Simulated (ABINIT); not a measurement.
Crystal: TiTeSe.

```
Te Se Ti
1.0
     3.68513    0.00000    0.00000
    -1.84256    3.19141    0.00000
     0.00000    0.00000    6.63475
Te Se Ti
1 1 1
Direct
  0.66667 0.33333 0.25167
  0.33333 0.66667 0.76962
  0.00000 0.00000 0.97872
```

The cell comes from a database or a generator and needn't be the stable form of this composition.

```yaml
Program: ABINIT 10.8.3 (patched build)
Task: single point
Functional: PBE
Potentials_or_basis: JTH PAW PBE v2.0
Cutoff: 408 eV
k_mesh: 8 × 8 × 4
Occupations: fermi-dirac, width 0.05 eV
Spin: no spin polarisation
```

On this cell: pressure 0.5 GPa; largest force 0.202 eV/Å; band gap on the k mesh none (metal or under the smearing width).

The same run follows on a disturbed copy (atoms moved at random, drawn with an rms of 0.05 Å):

```
Te Se Ti
1.0
     3.68513    0.00000    0.00000
    -1.84256    3.19141    0.00000
     0.00000    0.00000    6.63475
Te Se Ti
1 1 1
Direct
  0.67462 0.33907 0.24812
  0.32357 0.64340 0.76256
  0.01716 0.99955 0.98242
```

Problem. What changes?

Solution. The energy (extrapolated to zero smearing) moves by +13.2 meV/atom; pressure 0.3 GPa; largest force 0.769 eV/Å; band gap on the k mesh none (metal or under the smearing width).

Forces on the atoms (eV/Å):
```
Te   0.064 -0.161  0.500
Se   0.117  0.296  0.235
Ti  -0.181 -0.135 -0.736
```

Stress tensor (GPa, compression positive):
```
-0.65 -0.02 -0.10
-0.02  0.21 -1.40
-0.10 -1.40  1.37
```

Cost: of two timed runs behind this (PBE single point; inputs of 3 atoms), the shorter needed 28 s of wall time and the longer 1.7 min, on one thread of Arm Neoverse V2. Launch command: `abinit run.abi > log 2>&1`. The hosts were shared with other jobs, which can slow a run.
